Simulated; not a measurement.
## TcRu: the effect of functional

TcRu:

```xyz
2
Lattice="2.7249 0.0000 0.0000 -1.3624 2.3598 0.0000 0.0000 0.0000 4.3129" Properties=species:S:1:pos:R:3 pbc="T T T"
Ru    0.0000    1.5732    2.1564
Tc    0.0000    0.0000    0.0000
```

The cell comes from a database or a generator and needn't be the stable form of this composition.

Alike in all runs:

- Program: an electronic-structure code
- Task: band structure
- Potentials or basis: built-in PAW earlier set
- Cutoff: 500 eV (not typed: the program's choice for these potentials)
- k mesh: 6 × 6 × 4
- Occupations: fermi-dirac, width 0.05 eV
- Spin: no spin polarisation

| functional | pressure (GPa) |
| --- | --- |
| LDA | ? |
| PBEsol | -4.9 |
| r2SCAN | -0.4 |

Problem. What does the run with functional LDA give?

Solution. Pressure -10.6 GPa.

Caveats: all runs use coarse meshes; the PAW data sets come from PBE, with cores solved anew for the run's functional, which leaves a small shift of forces and pressure.

Wall time of the runs with 2 atoms in the input: PBEsol band structure, 3.7 s; LDA band structure, 5.3 s; r2SCAN band structure, 6 s. They ran on 2 threads of Arm Neoverse V1. This isn't a like-for-like benchmark. The hosts were shared, so the times are rough. The program was a development build.
